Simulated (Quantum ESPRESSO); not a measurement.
## HfSc: single point with PBE

The system is HfSc.

```
Hf Sc
1.0
     3.24012    0.00000    0.00000
    -1.62006    2.80603    0.00000
     0.00000    0.00000    5.10413
Hf Sc
1 1
Cartesian
  1.6089 0.8749 2.3356
  0.0112 1.9311 0.2164
```

The cell comes from a database or a generator and needn't be the stable form of this composition.

```yaml
Program: Quantum ESPRESSO 7.5
Task: single point
Functional: PBE
Potentials_or_basis: SSSP 1.3 efficiency PBE
Cutoff: 816 eV
Density_cutoff: 3265 eV
k_mesh: 9 × 9 × 5
Occupations: fermi-dirac, width 0.05 eV
Spin: no spin polarisation
Mixing_beta: 0.5
Most_SCF_iterations: 120
SCF_threshold: 4e-10 Ry
```

| Quantity | Value |
| --- | --- |
| Pressure | 4.7 GPa |
| Largest force | 2.555 eV/Å |
| Band gap on the k mesh | none (metal or under the smearing width) |

Forces on the atoms (eV/Å):
```
Hf   0.048  0.291  2.538
Sc  -0.048 -0.291 -2.538
```

Stress tensor (GPa, compression positive):
```
 0.37 -0.22  0.27
-0.22  2.57  1.70
 0.27  1.70 11.22
```

Levels at points of the mesh, in eV from the Fermi level:
```csv
k point,band 8,band 9,band 10,band 11,band 12,band 13,band 14,band 15,band 16,band 17
"(0.00, 0.00, 0.00)",-27.40,-6.06,-2.50,0.49,1.30,1.33,1.69,1.71,3.04,3.26
```

Wall time 75 s on 1 thread of AMD EPYC 9R45 96-Core Processor (Zen 5) (shared host), peak memory 0.19 GiB.

Caveat: forces of over 1 eV/Å show positions far from the minimum, so gaps and moduli don't describe the material at rest. Spin-orbit coupling is left out, which matters for the levels of Hf.
